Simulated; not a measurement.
# CrRu: magnetism under pressure and tension, part 2 of 4

The runs shown use PAW.

DFT LDA; a Materials Project cell. Earlier steps stand in the parts before.

## Step 7: Volume scaled by 0.76, PAW

Contents of input.yaml:

```yaml
crystal:
  lattice:
    - [2.4308842083, 0.0, 0.0]
    - [-1.2154421041, 2.105207478, 0.0]
    - [0.0, 0.0, 3.8492774393]
  atoms:
    - { symbol: Cr, position: [0.6666666667, 0.3333333333, 0.0], spin: 3.0 }
    - { symbol: Ru, position: [0.3333333333, 0.6666666667, 0.5], spin: 1.5 }
magnetization:
  spin_polarized: true
kpoints:
  mp_grid: { grid: [12, 12, 7] }
scf:
  occupations: { method: fermi_dirac, width: 0.1 }
  lower_state_search: "off"
hamiltonian:
  xc: lda
  pseudopotentials: { kind: paw }
output:
  forces: true
  stress: true
  eigenvalues: true
  populations: true
  write_density: true
  write_potential: true
  elf: true
  volumetric_format: npy
```

On the command line:

```bash
dft run input.yaml --threads 1 --pin off --max-ram 3072MiB --backend cpu --events-out ev --progress --plain --runs-dir out
```

Output:

```text
Engine: dft
Pseudopotentials: kind: paw
Pseudopotential: Cr, paw, valence charge 14, recommended cutoff 420 eV (normal)
Pseudopotential: Ru, paw, valence charge 16, recommended cutoff 420 eV (normal)
Functional definition: SPW92
  exchange = slater_x
  correlation = pw_c
Crystal: 2 atoms, lattice volume = 19.699 Å³
Basis set: ecut = 420 eV, 391 PW (Γ)
Bands: 22, of which v1, the nominal top of the filled ones, is band 15 counted from 1 (14 counted from 0)
Symmetry: 12 space group operations
Space group: P-6m2 (ITA 187), of the structure as read, at distance tolerance 2.7e-5 Å
Magnetic group: BNS 187.209 (UNI 1439), of the structure as read, at distance tolerance 2.7e-5 Å
k-points: 76 of 1008 (time reversal used)
Non-local potential: Cr, projectors of the file, l = 0: 3, l = 1: 2, l = 2: 3, l = 3: 1
Non-local potential: Ru, projectors of the file, l = 0: 3, l = 1: 2, l = 2: 2, l = 3: 1
PAW form: soft (Blöchl's): semilocal exchange-correlation on the pseudo side does not see the compensation charge
PAW frozen core: Cr, regenerated for the run's functional, and the local potential with it (the file was generated under x = pbe(κ = 0.804, μ = 0.2195149727645171), c = pbe(β = 0.06672455060314922))
PAW frozen core: Ru, regenerated for the run's functional, and the local potential with it (the file was generated under x = pbe(κ = 0.804, μ = 0.2195149727645171), c = pbe(β = 0.06672455060314922))
PAW one-centre angular grid: Cr, 590 points (default); XC on 64 Gauss nodes
PAW one-centre angular grid: Ru, 590 points (default); XC on 64 Gauss nodes
Initial density: superposition of atomic densities (chi_scale 0.1, normalization cell)
Starting moments: Σ|m| = 4.5 μB on 2 of 2 sites
Initial wavefunctions: pseudopotential atomic-orbital guess
Functional: x = slater, c = lda
SCF iter   1: F=—  HF=-9080.066008 eV  |F-HF|=—  |Δ(HF+E_count)|=         —  Δρ=2.55e-1 (↑2.55e-1 ↓1.05e-1)  dr2=5.78e0  dr2_m=5.26e0  M=1.416 μB ∫|m|=1.417 μB  β_m=0.30  ethr=3.10e-3  ⟨swp⟩=5.1  Hψ=13441  notcnv=0
preconditioner: auto → none  [metal: Δε(μ)=0.008 eV  Ē_g=11.043 eV  σ=0.100 eV  W_gap=0.02  n_scr=2 (ndim 8)  ℏωp=31.3 eV  f_vac=0.000  D(μ)=1.62/eV (n_scr^D=22)  sad-step TF]
SCF iter   2: F=—  HF=-9079.538542 eV  |F-HF|=—  |Δ(HF+E_count)|=   5.27e-1  Δρ=1.59e-1 (↑1.59e-1 ↓1.02e-1)  dr2=1.74e0  dr2_m=2.77e0  M=1.248 μB ∫|m|=1.248 μB  β_m=0.30  ethr=3.10e-3  ⟨swp⟩=2.3  Hψ=6978  notcnv=0  defer=121
SCF iter   3: F=—  HF=-9079.510480 eV  |F-HF|=—  |Δ(HF+E_count)|=   2.81e-2  Δρ=1.25e-1 (↑1.25e-1 ↓7.61e-2)  dr2=2.10e0  dr2_m=1.61e0  M=1.151 μB ∫|m|=1.154 μB  β_m=0.30  ethr=3.10e-3  ⟨swp⟩=2.7  Hψ=5589  notcnv=0  defer=120
SCF iter   4: F=—  HF=-9079.450515 eV  |F-HF|=—  |Δ(HF+E_count)|=   6.00e-2  Δρ=7.69e-2 (↑7.18e-2 ↓7.69e-2)  dr2=2.50e-2  dr2_m=9.80e-1  M=0.949 μB ∫|m|=0.968 μB  β_m=0.30  ethr=3.10e-3  ⟨swp⟩=2.1  Hψ=5347  notcnv=0  defer=97
SCF iter   5: F=—  HF=-9079.559719 eV  |F-HF|=—  |Δ(HF+E_count)|=   1.09e-1  Δρ=6.30e-2 (↑6.30e-2 ↓6.07e-2)  dr2=2.92e-3  dr2_m=6.91e-1  M=0.775 μB ∫|m|=0.810 μB  β_m=0.30  ethr=8.33e-5  ⟨swp⟩=2.0  Hψ=6017  notcnv=0  defer=97
SCF iter   6: F=—  HF=-9079.639227 eV  |F-HF|=—  |Δ(HF+E_count)|=   7.95e-2  Δρ=5.24e-2 (↑5.03e-2 ↓5.24e-2)  dr2=4.04e-3  dr2_m=4.76e-1  M=0.638 μB ∫|m|=0.689 μB  β_m=0.30  ethr=9.75e-6  ⟨swp⟩=1.5  Hψ=4592  notcnv=0  defer=97
SCF iter   7: F=—  HF=-9079.695775 eV  |F-HF|=—  |Δ(HF+E_count)|=   5.65e-2  Δρ=4.30e-2 (↑4.30e-2 ↓4.30e-2)  dr2=2.94e-4  dr2_m=3.34e-1  M=0.527 μB ∫|m|=0.587 μB  β_m=0.30  ethr=9.75e-6  ⟨swp⟩=2.1  Hψ=5181  notcnv=0  defer=97
SCF iter   8: F=—  HF=-9079.734246 eV  |F-HF|=—  |Δ(HF+E_count)|=   3.85e-2  Δρ=3.66e-2 (↑3.58e-2 ↓3.66e-2)  dr2=1.01e-3  dr2_m=2.37e-1  M=0.431 μB ∫|m|=0.498 μB  β_m=0.30  ethr=9.80e-7  ⟨swp⟩=2.1  Hψ=5364  notcnv=0  defer=97
SCF iter   9: F=—  HF=-9079.761453 eV  |F-HF|=—  |Δ(HF+E_count)|=   2.72e-2  Δρ=3.07e-2 (↑3.01e-2 ↓3.07e-2)  dr2=2.24e-4  dr2_m=1.67e-1  M=0.356 μB ∫|m|=0.424 μB  β_m=0.30  ethr=9.80e-7  ⟨swp⟩=2.0  Hψ=5494  notcnv=0  defer=97
Mixer restart at iter 9: flushing history
spin-set hold released at iteration 9 (site moments contracting): the magnetisation degrees of freedom join the quasi-Newton model from the next iteration; the mixer history was flushed
SCF iter  10: F=—  HF=-9079.780865 eV  |F-HF|=—  |Δ(HF+E_count)|=   1.94e-2  Δρ=2.66e-2 (↑2.66e-2 ↓2.48e-2)  dr2=1.68e-3  dr2_m=1.19e-1  M=0.294 μB ∫|m|=0.360 μB  β_m=0.44  ethr=7.47e-7  ⟨swp⟩=2.1  Hψ=4979  notcnv=0  defer=96
SCF iter  11: F=—  HF=-9079.958961 eV  |F-HF|=—  |Δ(HF+E_count)|=   1.78e-1  Δρ=4.58e-2 (↑3.11e-2 ↓4.58e-2)  dr2=1.89e0  dr2_m=1.51e-2  M=0.113 μB ∫|m|=0.167 μB  β_m=0.15  ethr=7.47e-7  ⟨swp⟩=3.7  Hψ=9459  notcnv=0  defer=97  recentre
SCF iter  12: F=—  HF=-9079.811659 eV  |F-HF|=—  |Δ(HF+E_count)|=   1.47e-1  Δρ=1.53e-2 (↑1.53e-2 ↓1.45e-2)  dr2=3.00e-4  dr2_m=4.03e-2  M=0.166 μB ∫|m|=0.221 μB  β_m=0.44  ethr=7.47e-7  ⟨swp⟩=3.2  Hψ=9273  notcnv=0  defer=105
SCF iter  13: F=—  HF=-9079.827735 eV  |F-HF|=—  |Δ(HF+E_count)|=   1.61e-2  Δρ=2.57e-3 (↑2.13e-3 ↓2.57e-3)  dr2=1.54e-4  dr2_m=9.75e-4  M=0.003 μB ∫|m|=0.027 μB  β_m=0.72  ethr=7.47e-7  ⟨swp⟩=2.8  Hψ=6128  notcnv=0  defer=104
SCF iter  14: F=—  HF=-9079.828178 eV  |F-HF|=—  |Δ(HF+E_count)|=   4.43e-4  Δρ=8.26e-4 (↑8.26e-4 ↓7.65e-4)  dr2=1.82e-4  dr2_m=8.50e-5  M=0.007 μB ∫|m|=0.011 μB  β_m=0.62  ethr=5.12e-7  ⟨swp⟩=2.0  Hψ=4840  notcnv=0  defer=104
SCF iter  15: F=—  HF=-9079.828163 eV  |F-HF|=—  |Δ(HF+E_count)|=   1.54e-5  Δρ=2.32e-4 (↑1.47e-4 ↓2.32e-4)  dr2=5.69e-6  dr2_m=4.95e-6  M=0.002 μB ∫|m|=0.003 μB  β_m=0.56  ethr=5.12e-7  ⟨swp⟩=2.1  Hψ=4661  notcnv=0  defer=104
SCF iter  16: F=—  HF=-9079.828167 eV  |F-HF|=—  |Δ(HF+E_count)|=   4.14e-6  Δρ=2.90e-5 (↑1.92e-5 ↓2.90e-5)  dr2=1.06e-7  dr2_m=7.19e-8  M=-0.000 μB ∫|m|=0.000 μB  β_m=0.59  ethr=1.90e-8  ⟨swp⟩=2.3  Hψ=5655  notcnv=0  defer=104
iter 17 did not close the SCF: its close was put off for a magnetic moment that had not settled (scf_convergence_deferred on its scf_iter line)
SCF iter  17: F=-9079.828167 eV  HF=-9079.828167 eV  |F-HF|=5.80e-9  |Δ(HF+E_count)|=   4.25e-8  Δρ=9.97e-6 (↑9.97e-6 ↓8.48e-6)  dr2=1.31e-8  dr2_m=1.20e-8  M=-0.000 μB ∫|m|=0.000 μB  β_m=0.73  ethr=3.33e-10  ⟨swp⟩=9.9  Hψ=20358  notcnv=0
iter 18 did not close the SCF: its close was put off for a magnetic moment that had not settled (scf_convergence_deferred on its scf_iter line)
SCF iter  18: F=-9079.828167 eV  HF=-9079.828167 eV  |F-HF|=2.79e-9  |Δ(HF+E_count)|=   1.59e-8  Δρ=2.15e-6 (↑2.15e-6 ↓1.56e-6)  dr2=3.24e-9  dr2_m=2.10e-10  M=0.000 μB ∫|m|=0.000 μB  β_m=0.72  ethr=4.36e-11  ⟨swp⟩=4.5  Hψ=16228  notcnv=0
SCF iter  19: F=-9079.828167 eV  HF=-9079.828167 eV  |F-HF|=1.33e-8  |Δ(HF+E_count)|=   1.01e-9  Δρ=3.30e-6 (↑3.17e-6 ↓3.30e-6)  dr2=1.38e-8  dr2_m=9.83e-12  M=0.000 μB ∫|m|=0.000 μB  ethr=1.08e-11  ⟨swp⟩=4.6  Hψ=15490  notcnv=0
WARN: the starting moments were not kept: the SCF closed with an absolute magnetisation of 1.7e-6 μB, where they sum to 4.5 μB in size (2 sites). That is at most 0.1 of that sum. Measured as dr2_m measures the in/out step, that magnetisation stands 9.1e-13 eV from none, at or under the dr2_threshold of 1.0e-7 eV: it is no larger than a step whose dr2_m would equal this threshold. The system may hold no moment; this SCF shows only that its start led to no more than that. To try another start: raise the starting moments (crystal.atoms[].spin, magnetization.per_species, magnetization.initial_magnetization, or on a non-collinear deck that types none of these the spinor_matrix: blocks that start its atoms; where the total moment is fixed, keep their sum and leave initial_magnetization as it is; typed ones take the place of any that the run laid by itself, positive ones on a crystal's lanthanoids without a Hubbard term where scf.initial_density.shell_occupations: [] is typed) or, if the notice of its spin-set hold's release reads "site moments contracting" or "site moments show no strong build", lengthen the hold (scf.mixing.spin_hold: { on: { confirm: 4 } }). Each may lead to a state that holds a moment. A second SCF, from the converged charge density, with the starting moments and any scf.initial_density.shell_occupations laid on it anew, would have followed, and was not run: the deck does not ask for one (magnetization.retry_lost_moments is false, the default). To let it run, set magnetization.retry_lost_moments: true and run the deck again, where that key's refused combinations let it; where memory then withholds it, that run's warning says so.
SCF 1 converged in 19 iterations: F = -9079.828167 eV  dr2 = 1.38e-8
SCF converged after 19 iterations
Magnetization: 0.0000 μB (15.0000 up, 15.0000 down)
Absolute magnetization: 0.0000 μB (∫|ρ↑−ρ↓|, with the PAW one-centre terms)
Spin contamination: 0.0000 ħ² per cell (⟨S²⟩ above its minimum at these occupations)
Per-site moments (μB) at R_I (Å): [(6.614493847709817e-7, 0.982578712768925), (-6.680960011133213e-7, 0.982578712768925)]
Free energy (F): -9079.828167 eV
Harris-Foulkes:  -9079.828167 eV  (|F-HF|=1.33e-8)
Internal energy: -9079.775284 eV  (E = F + TS)
E sigma→0 (E₀):  -9079.801725 eV
Entropy (-TS):   -0.052883 eV (-26.442 meV/atom)
Fermi energy:    28.113169 eV
--- Per-component energies (eV) ---
  E_band       = -4.986986
  E_kinetic    = 882.756709
  E_local      = -1985.761706  (includes V_loc(G=0)·N_el)
  E_nonlocal   = 438.799042
  E_hartree    = 779.692654
  E_xc         = -336.392482
  E_vxc        = -427.531622  (∫ρ·V_xc dr)
  E_paw        = -4487.229016  (= ΣΔE_a)
  E_vpaw       = -472.633859  (= ΣTr[D̂ρ^β])
  E_aug_tail   = 0.000153  (compensation charges beyond the density's cutoff)
  E_ewald      = -4372.577448
  E_core_change = 0.936810  (= ΣΔE_core)
  E_smearing   = -0.052883  (= −TS)
  E_closure    = 0.000000  (closes the sum)
  Σ components = -9079.828167   (vs F -9079.828167, Δ=0.00e0)
--- Forces (eV/Å), atoms counted from 1 ---
  atom   1  Cr     0.00000000     0.00000000    -0.00000000
  atom   2  Ru    -0.00000000    -0.00000000     0.00000000
  max |Σ_I F_I| component: 3.99e-17 eV/Å
--- Stress (GPa, compression-positive) ---
      109.459934      -0.000000       0.000000
       -0.000000     109.459934      -0.000000
        0.000000      -0.000000     104.906658
  P = ⅓ Tr σ = 107.9422 GPa (1079.422 kbar)
--- Band table (eV; the first three rows and the last of 152) ---
  k-point 0 ↑: bands = ["-45.0143", "-42.5835", "-15.9442", "-14.0711", "-14.0711", "-13.6164", "-13.6164", "-13.5930", "19.4056", "20.9513", "25.0034", "25.0034", "26.6449", "27.5984", "27.5984", "27.7827", "27.7827", "30.3164", "30.7725", "30.7725", "41.8870", "44.1995"]
  k-point 1 ↑: bands = ["-45.0092", "-42.5908", "-15.8419", "-14.0608", "-14.0608", "-13.7099", "-13.6271", "-13.6271", "19.6621", "21.0836", "24.9275", "24.9275", "26.4878", "27.2777", "27.2777", "28.2246", "28.2246", "29.5645", "30.8007", "30.8007", "42.6844", "44.0005"]
  k-point 2 ↑: bands = ["-44.9976", "-42.6072", "-15.5579", "-14.0356", "-14.0356", "-14.0264", "-13.6532", "-13.6532", "20.2639", "21.5312", "24.7922", "24.7922", "26.0286", "26.8989", "26.8989", "27.9973", "28.9542", "28.9542", "30.7451", "30.7451", "43.4509", "44.4587"]
  k-point 75 ↓: bands = ["-44.5404", "-42.3619", "-15.7657", "-15.4658", "-15.2535", "-14.4455", "-13.9940", "-13.8936", "22.5958", "22.8893", "23.8855", "24.0516", "24.8366", "26.8029", "27.7254", "28.4485", "30.8015", "30.8685", "37.9887", "40.0805", "40.2294", "42.4232"]
--- Löwdin populations: 2 sites ---
  site symbol       q [e]    m [muB]
     0     Cr     13.9253     0.0000
     1     Ru     15.9448    -0.0000
  spilling = 0.004329 (of n_electrons = 30.000000)
```

Wall time 18 s (1 thread of Arm Neoverse V1, shared host); peak memory 0.34 GiB.

Result: total moment 0.00 μB; site moments Cr1 0.00, Ru2 0.00 μB; pressure 107.94 GPa; no gap.

Density in a lattice plane of the grid's cell (edges 2.43 and 3.85 Å, at 0.333 of the third edge), which holds Cr.

Ten even steps from '0' (0.40 e/Å³) to '9' (21.40 e/Å³):
```
0000000135786420
0000000123443210
0000000001111000
0000000000000000
0000000000000000
0000000000000000
0000000000000000
0000000000000000
0011100000000000
0111100000000000
0011100000000000
0000000000000000
0000000000000000
0000000000000000
0000000000000000
0000000000000000
0000000001111000
0000000123443210
0000000135786420
0000000247998521
```
Columns run along the first of these edges and rows up along the second, over one cell in 16 and 20 even steps from the bottom left corner. Atoms in the plane (fractional): Cr at (0.67, 0.00).

ELF in the same plane.

Ten even steps from ' ' (0.17) to '@' (0.94):
```
            ::++##@@@@@@@@%%**--
    ....    ..--++##%%%%%%**==..
    ......    ..::==++++==--..  
  ..::::....        ....        
..............                ..
................................
..................::::::::::....
::::------::........::::::......
----======--::..................
--========--::................::
----======--::..................
::::------::........::::::......
..................::::::::::....
................................
..............                ..
  ..::::....        ....        
    ......    ..::==++++==--..  
    ....    ..--++##%%%%%%**==..
            ::++##@@@@@@@@%%**--
..          --**%%@@@@@@@@%%**==
```
Columns run along the first of these edges and rows up along the second, over one cell in 16 and 20 even steps from the bottom left corner. Atoms in the plane (fractional): Cr at (0.67, 0.00).

Both are smooth fields of the valence electrons: close to the nuclei they are not physical.

## Step 8: Volume scaled by 0.76, no spin polarisation, PAW

Contents of input.yaml:

```yaml
crystal:
  lattice:
    - [2.4308842083, 0.0, 0.0]
    - [-1.2154421041, 2.105207478, 0.0]
    - [0.0, 0.0, 3.8492774393]
  atoms:
    - { symbol: Cr, position: [0.6666666667, 0.3333333333, 0.0] }
    - { symbol: Ru, position: [0.3333333333, 0.6666666667, 0.5] }
kpoints:
  mp_grid: { grid: [12, 12, 7] }
scf:
  occupations: { method: fermi_dirac, width: 0.1 }
  lower_state_search: "off"
hamiltonian:
  xc: lda
  pseudopotentials: { kind: paw }
output:
  forces: true
  stress: true
  eigenvalues: true
```

On the command line:

```bash
dft run input.yaml --threads 1 --pin off --max-ram 3072MiB --backend cpu --events-out ev --progress --plain --runs-dir out
```

Output, cut to the lines that bear on the results:

```text
[...]
[... 4 set-up lines as earlier in the session ...]
[...]
Crystal: 2 atoms, lattice volume = 19.699 Å³
Basis set: ecut = 420 eV, 391 PW (Γ)
Bands: 19, of which v1, the nominal top of the filled ones, is band 15 counted from 1 (14 counted from 0)
[...]
--- Stress (GPa, compression-positive) ---
      109.459429      -0.000000       0.000000
       -0.000000     109.459429      -0.000000
        0.000000      -0.000000     104.905591
  P = ⅓ Tr σ = 107.9415 GPa (1079.415 kbar)
--- Band table (eV; the first three rows and the last of 76) ---
  k-point 0: bands = ["-45.0146", "-42.5835", "-15.9444", "-14.0714", "-14.0714", "-13.6164", "-13.6164", "-13.5931", "19.4055", "20.9513", "25.0032", "25.0032", "26.6449", "27.5983", "27.5983", "27.7828", "27.7828", "30.3164", "30.7725"]
[...]
```

It took 3 s on 1 thread of Arm Neoverse V1, shared host; peak memory 0.31 GiB.

In short: pressure 107.94 GPa; no gap.

## Step 9: Volume scaled by 0.76, start moments a quarter as large, PAW

input.yaml, as its differences from that of step 8:

```diff
@@ -6,4 +6,6 @@
   atoms:
-    - { symbol: Cr, position: [0.6666666667, 0.3333333333, 0.0] }
-    - { symbol: Ru, position: [0.3333333333, 0.6666666667, 0.5] }
+    - { symbol: Cr, position: [0.6666666667, 0.3333333333, 0.0], spin: 0.75 }
+    - { symbol: Ru, position: [0.3333333333, 0.6666666667, 0.5], spin: 0.375 }
+magnetization:
+  spin_polarized: true
 kpoints:
```

On the command line:

```bash
dft run input.yaml --threads 1 --pin off --max-ram 3072MiB --backend cpu --events-out ev --progress --plain --runs-dir out
```

Output, cut to the lines that bear on the results:

```text
[...]
[... 4 set-up lines as earlier in the session ...]
[...]
Crystal: 2 atoms, lattice volume = 19.699 Å³
Basis set: ecut = 420 eV, 391 PW (Γ)
Bands: 20, of which v1, the nominal top of the filled ones, is band 15 counted from 1 (14 counted from 0)
[... 2 set-up lines as earlier in the session ...]
[...]
WARN: the starting moments were not kept: the SCF closed with an absolute magnetisation of 4.4e-7 μB, where they sum to 1.125 μB in size (2 sites). That is at most 0.1 of that sum. Measured as dr2_m measures the in/out step, that magnetisation stands 7.0e-14 eV from none, at or under the [...]
Free energy (F): -9079.828167 eV
[...]
E sigma→0 (E₀):  -9079.801725 eV
Entropy (-TS):   -0.052883 eV (-26.442 meV/atom)
Fermi energy:    28.113187 eV
[...]
--- Forces (eV/Å), atoms counted from 1 ---
  atom   1  Cr     0.00000000     0.00000000    -0.00000000
  atom   2  Ru    -0.00000000    -0.00000000     0.00000000
[...]
--- Stress (GPa, compression-positive) ---
      109.460411       0.000000       0.000000
       -0.000000     109.460411      -0.000000
        0.000000      -0.000000     104.907510
  P = ⅓ Tr σ = 107.9428 GPa (1079.428 kbar)
--- Band table (eV; the first three rows and the last of 152) ---
[... band rows left out ...]
[...]
```

Wall time 12 s (1 thread of Arm Neoverse V1, shared host); peak memory 0.33 GiB.

Result: total moment 0.00 μB; site moments Cr1 0.00, Ru2 0.00 μB; pressure 107.94 GPa; no gap.

## Step 10: Volume scaled by 0.82, PAW

Contents of input.yaml:

```yaml
crystal:
  lattice:
    - [2.4932415684, 0.0, 0.0]
    - [-1.2466207842, 2.159210536, 0.0]
    - [0.0, 0.0, 3.9480196085]
  atoms:
    - { symbol: Cr, position: [0.6666666667, 0.3333333333, 0.0], spin: 3.0 }
    - { symbol: Ru, position: [0.3333333333, 0.6666666667, 0.5], spin: 1.5 }
magnetization:
  spin_polarized: true
kpoints:
  mp_grid: { grid: [12, 12, 7] }
scf:
  occupations: { method: fermi_dirac, width: 0.1 }
  lower_state_search: "off"
hamiltonian:
  xc: lda
  pseudopotentials: { kind: paw }
output:
  forces: true
  stress: true
  eigenvalues: true
  populations: true
  write_density: true
  write_potential: true
  elf: true
  volumetric_format: npy
```

On the command line:

```bash
dft run input.yaml --threads 1 --pin off --max-ram 3072MiB --backend cpu --events-out ev --progress --plain --runs-dir out
```

Output, cut to the lines that bear on the results:

```text
[...]
[... 4 set-up lines as earlier in the session ...]
[...]
Crystal: 2 atoms, lattice volume = 21.254 Å³
Basis set: ecut = 420 eV, 403 PW (Γ)
Bands: 22, of which v1, the nominal top of the filled ones, is band 15 counted from 1 (14 counted from 0)
[... 1 set-up line as earlier in the session ...]
Space group: P-6m2 (ITA 187), of the structure as read, at distance tolerance 2.8e-5 Å
[...]
WARN: the starting moments were not kept: the SCF closed with an absolute magnetisation of 6.9e-7 μB, where they sum to 4.5 μB in size (2 sites). That is at most 0.1 of that sum. Measured as dr2_m measures the in/out step, that magnetisation stands 1.1e-13 eV from none, at or under the [...]
--- Forces (eV/Å), atoms counted from 1 ---
  atom   1  Cr     0.00000000    -0.00000000     0.00000000
  atom   2  Ru    -0.00000000    -0.00000000     0.00000000
[...]
--- Stress (GPa, compression-positive) ---
       60.051079       0.000000       0.000000
        0.000000      60.051079       0.000000
        0.000000       0.000000      56.553869
  P = ⅓ Tr σ = 58.8853 GPa (588.853 kbar)
--- Band table (eV; the first three rows and the last of 152) ---
[... band rows left out ...]
[...]
--- Löwdin populations: 2 sites ---
  site symbol       q [e]    m [muB]
     0     Cr     13.9067     0.0000
     1     Ru     15.9553     0.0000
  spilling = 0.004600 (of n_electrons = 30.000000)
```

It took 20 s on 1 thread of Arm Neoverse V1, shared host; peak memory 0.34 GiB.

Result: total moment 0.00 μB; site moments Cr1 0.00, Ru2 0.00 μB; pressure 58.89 GPa; no gap.

Density in a lattice plane of the grid's cell (edges 2.49 and 3.95 Å, at 0.333 of the third edge), which holds Cr.

Ten even steps from ' ' (0.35 e/Å³) to '@' (21.28 e/Å³):
```
              ..--++##%%**==::  
                ..--====--::..  
                  ........      
                                
                                
                                
                                
                                
      ..                        
    ......                      
      ..                        
                                
                                
                                
                                
                                
                  ........      
                ..--====--::..  
              ..--++##%%**==::  
              ::==##@@@@##++::..
```
Columns run along the first of these edges and rows up along the second, over one cell in 16 and 20 even steps from the bottom left corner. Atoms in the plane (fractional): Cr at (0.67, 0.00).

ELF in the same plane.

Ten even steps from '0' (0.17) to '9' (0.94):
```
0011002579999863
0011000357888641
0112100024554310
0122110000110000
1111111000000001
1111111111111111
1111111112222211
2233221111222111
2344332111121111
3444432111111111
2344332111121111
2233221111222111
1111111112222211
1111111111111111
1111111000000001
0122110000110000
0112100024554310
0011000357888641
0011002579999863
0000002589999863
```
Columns run along the first of these edges and rows up along the second, over one cell in 16 and 20 even steps from the bottom left corner. Atoms in the plane (fractional): Cr at (0.67, 0.00).

Both are smooth fields of the valence electrons: close to the nuclei they are not physical.

[end of part 2 of 4]
